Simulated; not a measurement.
# NaBr (singlet): one geometry, many settings at distance Br1–Na2 = 3.129 Å

What do other methods and options give for NaBr (singlet) at this geometry, and how long do they take?

Method: the settings change from run to run; program: unnamed code, Gaussian basis.

54 further runs of the same task are left out: 33 for a known fault of the program, 19 that didn't finish, 2 set aside as unsound or not needed. Runs told in other sessions of the task aren't counted.

### Step 1. The system

The geometry derives from a PBE0/def2-TZVP stationary point (not a proven minimum). One bond is set to the value named and the two fragments are kept rigid. No spin-orbit coupling is included. The filled d shell of Br may be among the frozen orbitals whatever the setting's name suggests.

2 atoms, charge 0, spin multiplicity 1.

Atoms are counted from 1 here; the program's logs count them from 0.

Bond lengths: Br1–Na2 3.129 Å.

### Step 2. BCCD(T) on RHF/cc-pVDZ

The input, in.yaml:

```yaml
crystal:
  periodic: [false, false, false]
  atoms:
    - {symbol: Br, position_ang: [0.000000, 0.000000, 0.000000]}
    - {symbol: Na, position_ang: [0.000000, 0.000000, 3.129000]}
basis:
  gaussian: {orbitals: cc-pVDZ}
magnetization: {spin_polarized: false}
hamiltonian: {pseudopotentials: {relativity: none}}
correlation: {method: bccd_t, electrons: valence, diis_vectors: 1}
accuracy: high
output: {forces: true}
```

The run is started by

```console
$ dft run in.yaml --threads 1 --pin off --events-out ev --progress --plain --max-ram 2393MiB
```

The log of the run (excerpt; [...] marks lines left out):

```text
Functional definition: HF
  name "HF"
  cite "Fock, Z. Phys. 61, 126 (1930) doi:10.1007/BF01340294"
  parent pbe
[...]
822 factors; integrals over basis functions are off by at most 4.6e-9 eV
[...]
mean field -74404.20448312 eV, -2734.3040817735 hartree, gradient 3.1e-8 eV, S^2 0.000000; 0 other end points of the search recorded, 0 dependent functions left out
10 core orbitals not correlated: weight in the atoms' cores, before any rotation towards them, 1.000 or more for the frozen orbitals, at most 0.000 for the correlated occupied ones
reference -74404.20448312 eV, -2734.3040817735 hartree; 13, 13 occupied and 22, 22 virtual orbitals, 822 factors
second order -3.67197299 eV of doubles, -0.00000000 eV of singles
cycle   1  -3.84717911 eV  change   -1.8e-1 eV  update   3.8e-2
[...]
cycle  36  -3.90597456 eV  change   3.4e-10 eV  update   2.1e-9
perturbative correction -0.06189782 eV, -0.0022747029 hartree
[...]
Total energy: -74408.17235550 eV, -2734.4498983939 hartree
Atom 0 at     0.000000     0.000000     0.000000 Å, force    -0.000000     0.000000     1.353195 eV/Å
Atom 1 at     0.000000     0.000000     3.129000 Å, force     0.000000    -0.000000    -1.353195 eV/Å
Dipole moment:     0.000000     0.000000     2.389225 e Å
```

Run time: 4.9 s. Hardware: 1 thread of INTEL XEON PLATINUM 8581C at 2.10GHz, shared host.

From the report: correlation -3.9679 eV; largest double amplitude 0.03.

### Step 3. BCCD on UHF/6-31G

The input, in.yaml:

```yaml
crystal:
  periodic: [false, false, false]
  atoms:
    - {symbol: Br, position_ang: [0.000000, 0.000000, 0.000000]}
    - {symbol: Na, position_ang: [0.000000, 0.000000, 3.129000]}
basis:
  gaussian: {orbitals: 6-31G}
magnetization: {spin_polarized: true, initial_magnetization: 0}
correlation: {method: bccd, electrons: outside_noble_gas, diis_vectors: 12}
scf: {lower_state_search: full}
output: {forces: true}
```

The command is unchanged.

The log of the run (excerpt; [...] marks lines left out):

```text
Functional definition: HF
  name "HF"
  cite "Fock, Z. Phys. 61, 126 (1930) doi:10.1007/BF01340294"
  parent pbe
[...]
391 factors; integrals over basis functions are off by at most 5.0e-4 eV
[...]
mean field -74394.94634160 eV, -2733.9638513481 hartree, gradient 2.7e-6 eV, S^2 0.000000; 1 other end points of the search recorded, 0 dependent functions left out
determinant -74394.94634160 eV, -2733.9638513481 hartree, with singles and doubles -74396.21136589 eV, -2734.0103401333 hartree
determinant -74392.48897117 eV, -2733.8735446504 hartree, with singles and doubles -74393.32644610 eV, -2733.9043212866 hartree
19 core orbitals not correlated: weight in the atoms' cores, before any rotation towards them, 1.000 or more for the frozen orbitals, at most 0.000 for the correlated occupied ones
reference -74394.94634160 eV, -2733.9638513481 hartree; 4, 4 occupied and 19, 19 virtual orbitals, 391 factors
second order -1.11428969 eV of doubles, -0.00000000 eV of singles
cycle   1  -1.27504253 eV  change   -2.0e-1 eV  update   2.7e-2
[...]
cycle  12  -1.28428689 eV  change   -8.9e-8 eV  update   9.0e-7
[...]
Total energy: -74396.23062849 eV, -2734.0110480207 hartree
Atom 0 at     0.000000     0.000000     0.000000 Å, force     0.000000    -0.000000     1.148343 eV/Å
Atom 1 at     0.000000     0.000000     3.129000 Å, force    -0.000000     0.000000    -1.148343 eV/Å
Dipole moment:     0.000000    -0.000000     2.541490 e Å
```

Wall time 1.6 s (1 thread of INTEL XEON PLATINUM 8581C at 2.10GHz, shared host).

From the report: ⟨S²⟩ of the determinant 0.000 (pure singlet: 0.00); correlation -1.2843 eV; largest double amplitude 0.04.

### Step 4. CCSD/cc-pVTZ-DK

The input, in.yaml:

```yaml
crystal:
  periodic: [false, false, false]
  atoms:
    - {symbol: Br, position_ang: [0.000000, 0.000000, 0.000000]}
    - {symbol: Na, position_ang: [0.000000, 0.000000, 3.129000]}
basis:
  gaussian: {orbitals: cc-pVTZ-DK}
magnetization: {spin_polarized: true, initial_magnetization: 0}
hamiltonian: {xc: {name: PBE}}
correlation: {method: ccsd, electrons: outside_noble_gas}
```

Launched as before.

The log of the run (excerpt; [...] marks lines left out):

```text
Functional definition: PBE
  name "PBE"
  cite "Perdew, Burke & Ernzerhof, Phys. Rev. Lett. 77, 3865 (1996) doi:10.1103/PhysRevLett.77.3865"
  parent pbe
[...]
480 factors; integrals over basis functions are off by at most 1.2e-3 eV
[...]
mean field -75331.42821577 eV, -2768.3789254534 hartree, gradient 7.5e-7 eV, S^2 0.000000; 3 other end points of the search recorded, 0 dependent functions left out
19 core orbitals not correlated: weight in the atoms' cores, before any rotation towards them, 1.000 or more for the frozen orbitals, at most 0.000 for the correlated occupied ones
reference -75281.96400089 eV, -2766.5611490849 hartree; 4, 4 occupied and 54, 54 virtual orbitals, 480 factors
second order -4.75385675 eV of doubles, -0.17219742 eV of singles
cycle   1  -5.13060630 eV  change   -2.1e-1 eV  update   5.3e-2
[...]
cycle  11  -5.26645553 eV  change    4.3e-6 eV  update   3.4e-6
Total energy: -75287.23045642 eV, -2766.7546877558 hartree
Relativity: scalar
```

It took 5.5 s on 1 thread of INTEL XEON PLATINUM 8581C at 2.10GHz, shared host.

From the report: ⟨S²⟩ of the determinant 0.000 (pure singlet: 0.00); correlation -5.2665 eV; T1 0.035; largest double amplitude 0.03. The orbitals are Kohn-Sham ones, so correlation energy and T1 don't compare with those on Hartree-Fock orbitals.

### Step 5. CASSCF(2,7)/6-31G

The input, in.yaml:

```yaml
crystal:
  periodic: [false, false, false]
  atoms:
    - {symbol: Br, position_ang: [0.000000, 0.000000, 0.000000]}
    - {symbol: Na, position_ang: [0.000000, 0.000000, 3.129000]}
basis:
  gaussian: {orbitals: 6-31G}
correlation: {active_space: {window: {electrons: 2, orbitals: 7}, states: [{multiplicity: 1, weights: [1, 0.5, 1]}, {multiplicity: 3, weights: [1]}], root: 1}}
```

The command is unchanged.

The log of the run:

```text
Functional definition: HF
  name "HF"
  cite "Fock, Z. Phys. 61, 126 (1930) doi:10.1007/BF01340294"
  parent pbe
  exchange = exact_x
  correlation = 0
660 factors; integrals over basis functions are off by at most 1.9e-7 eV
mean field evaluation 1: about -74394.1361 eV, gradient 1.4e1 eV
mean field evaluation 2: about -74394.1412 eV, gradient 1.4e1 eV
mean field evaluation 4: about -74394.9350 eV, gradient 8.8e-1 eV
mean field evaluation 8: about -74394.9463 eV, gradient 5.4e-2 eV
mean field -74394.94644319 eV, -2733.9638550812 hartree, gradient 2.3e-6 eV, S^2 0.000000; 0 other end points of the search recorded, 0 dependent functions left out
reference -74394.94644319 eV, -2733.9638550812 hartree; 23, 23 occupied and 19, 19 virtual orbitals, 660 factors
state -74394.63067291 eV, -2733.9522507377 hartree
state -74392.39464665 eV, -2733.8700782883 hartree
state -74390.63309439 eV, -2733.8053424368 hartree
state -74392.43996266 eV, -2733.8717436208 hartree
Total energy: -74392.39464665 eV, -2733.8700782883 hartree
```

It took 5.5 s on 1 thread of INTEL XEON PLATINUM 8581C at 2.10GHz, shared host.

From the report: 49 determinants; active occupations (of the averaged states) 1.27, 0.43, 0.29, 0.01, 0.00, 0.00, 0.00.

### Step 6. All runs side by side

```csv
level,correlated,functions,energy (eV),time
BCCD(T) on RHF/cc-pVDZ,valence,45,-74408.1724,4.9 s
BCCD on UHF/6-31G,outside noble gas,42,-74396.2306,1.6 s
CCSD/cc-pVTZ-DK (on PBE orbitals),outside noble gas,77,-75287.2305,5.5 s
"CASSCF(2,7)/6-31G (excited root 1 of an average)",,42,-74392.3946,5.5 s
```

### Step 7. Summary of results

| quantity | value |
| --- | --- |
| runs | 4 |
| quickest | BCCD on UHF/6-31G, 1.6 s |
| slowest | CASSCF(2,7)/6-31G (excited root 1 of an average), 5.5 s |

Total energies in different bases, with other cores or another treatment of relativity can't be set against each other. «valence» and «outside noble gas» are the program's key words; the logs give how many orbitals each freezes, and for Ga to Kr the 3d shell needn't follow the word's plain sense. CASSCF(2,7)/6-31G (excited root 1 of an average) took 4 times as long as BCCD on UHF/6-31G; the jobs differ in more than the method.

Hardware used for the timed runs behind this: one thread of Intel Xeon Platinum 8581C. The machines were shared, and the program was a development build.
